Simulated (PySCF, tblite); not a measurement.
# 1-octene: geometry, infrared bands, NMR shifts, electronic excitations and core binding energies

Aim: predict the infrared bands, NMR shifts, electronic excitations and core binding energies of 1-octene (`C=CCCCCCC`).

Computed with tblite 0.8.0 and PySCF 2.14.0, with density-fitted response routines of our own, on a single molecule in the gas phase. Atoms count from 0, in the outputs and in this text.

## 1. The starting structure

24 atoms, charge 0, multiplicity 1; geometry from: GFN2-xTB.

Bonds of the start (Å): C0–C1 1.32, C1–C2 1.49, C2–C3 1.53, C3–C4 1.53, C4–C5 1.53, C5–C6 1.53, C6–C7 1.52, C0–H8 1.08, C0–H9 1.08, C1–H10 1.08, C2–H11 1.09, C2–H12 1.09, C3–H13 1.09, C3–H14 1.09, C4–H15 1.09, C4–H16 1.09, C5–H17 1.09, C5–H18 1.09, C6–H19 1.09, C6–H20 1.09, C7–H21 1.09, C7–H22 1.09, C7–H23 1.09.

## 2. Infrared spectrum with GFN2-xTB

Job settings and geometry (Å):

```
{"job": {"kind": "ir", "xc": "GFN2-xTB", "basis": "xTB"}, "charge": 0, "multiplicity": 1}
C      4.447019     0.691510     0.005958
C      3.464964     0.051317    -0.599726
C      2.271932    -0.523040     0.094015
C      0.973660     0.135406    -0.383777
C     -0.248722    -0.455352     0.314111
C     -1.549255     0.193529    -0.153145
C     -2.770506    -0.397813     0.547482
C     -4.065618     0.254591     0.078933
H      5.289148     1.093582    -0.531650
H      4.452654     0.835591     1.074326
H      3.480578    -0.077881    -1.674727
H      2.218773    -1.595792    -0.115159
H      2.373378    -0.392822     1.173293
H      1.023222     1.209064    -0.186783
H      0.877165     0.001153    -1.463866
H     -0.146242    -0.320412     1.393647
H     -0.291774    -1.530186     0.120123
H     -1.507318     1.268005     0.041425
H     -1.653935     0.058082    -1.232388
H     -2.666882    -0.264099     1.626841
H     -2.813555    -1.471812     0.351216
H     -4.921899    -0.179887     0.589807
H     -4.050291     1.323038     0.283607
H     -4.198230     0.113994    -0.991725
```

**Question.** This job is followed by: PBE0-D3(BJ)/def2-SVP geometry optimisation, gas phase; GIAO PBE0/pcSseg-1 NMR shielding, non-relativistic, gas phase; TDDFT wB97X-D/def2-SVPD, vertical, gas phase, core orbitals frozen in the response; delta-SCF UKS SCAN, pcX-2 on the ionised atom, pcseg-1 elsewhere, spin-free X2C. Predict these results of the whole session: strongest single infrared mode (GFN2-xTB); zero-point energy (GFN2-xTB); point group; rotational constants (main isotopes); 13C shifts against TMS (PBE0/pcSseg-1); 1H shifts against TMS (PBE0/pcSseg-1, means over atoms taken as alike); lowest singlet (wB97X-D/def2-SVPD); lowest triplet; vertical ionisation energy (ΔSCF); C1s binding energies, SCAN/pcX-2.

As calculated:

```
                                                              quantity                                                                                      value
                             strongest single infrared mode (GFN2-xTB)                                                                      2988 cm⁻¹, 173 km/mol
                                          zero-point energy (GFN2-xTB)                                                                             137.7 kcal/mol
                                                           point group                                                                                         C1
                                  rotational constants (main isotopes)                                                                       9.86, 0.53, 0.52 GHz
                                13C shifts against TMS (PBE0/pcSseg-1)                                       148.9, 121.8, 40.1, 36.4, 34.9, 34.8, 27.1, 16.7 ppm
1H shifts against TMS (PBE0/pcSseg-1, means over atoms taken as alike)                                   6.05, 5.33, 5.21, 1.95, 1.20, 1.18, 1.12, 1.09, 1.01 ppm
                                    lowest singlet (wB97X-D/def2-SVPD)                                                                7.44 eV (167 nm), f = 0.530
                                                        lowest triplet                                                                                    4.50 eV
                                     vertical ionisation energy (ΔSCF)                                                                                    9.49 eV
                                      C1s binding energies, SCAN/pcX-2  C2 290.53, C7 290.49, C6 290.42, C1 290.38, C3 290.31, C4 290.30, C5 290.30, C0 289.98 eV
```

**Reading.** All 66 modes are real, so the xTB geometry is a minimum. The strongest single mode, at 2988 cm⁻¹, has its largest shares on H12, H14 and H15 (the list is cut at 3 atoms). Unscaled tight-binding wavenumbers are off by several per cent, some by more. Its intensities can rank the bands wrongly. Over 4 steps the energy fell by 0.080 eV; of the close pairs, C0–H9 changed most, 1.078 to 1.095 Å. No frequency check was run at this level, so the end point may be a saddle. The most deshielded carbon is C1 (alkene CH), at 148.9 ppm: the olefinic region. The most deshielded hydrogen is H10 (hydrogen on an alkene CH), at 6.05 ppm: attached to an sp2 carbon and in the plane of the double bond. At PBE0/pcSseg-1: The largest span, 242 ppm, is at C1, where the paramagnetic term is -219 ppm. The lowest singlet, at 7.44 eV, is HOMO→LUMO 0.95 and is bright. The lowest triplet lies 2.94 eV below the lowest singlet (triplets in Tamm-Dancoff, singlets in full TDDFT). At wB97X-D/def2-SVPD, the highest states lie near or above the ionisation energy, where they hang on the basis. The orbital energy would give 9.20 eV for ionisation, ΔSCF gives 9.49 eV. The dipole moment, 0.47 D, compares with 0.30 D measured (one conformer here). C2 (allylic sp3 CH2) binds its C1s electron 0.55 eV more tightly than C0 (terminal =CH2 carbon).

**Sources of the measured values.**

Muller, Mokrushina, Arlt, J. Chem. Eng. Data 57 (2012) 1231, supporting information reports: dipole moment (phase not stated) 0.3 D.

Time and hardware: 4 of the runs behind this (PySCF; inputs of 24 atoms) took 39 s to 4 min of wall time each, on one thread (processor not recorded). For example: PBE0/pcSseg-1 NMR shielding, 39 s; PBE0-D3(BJ)/def2-SVP geometry optimisation, 75 s; TDDFT wB97X-D/def2-SVPD, 4 min. This isn't a like-for-like benchmark.
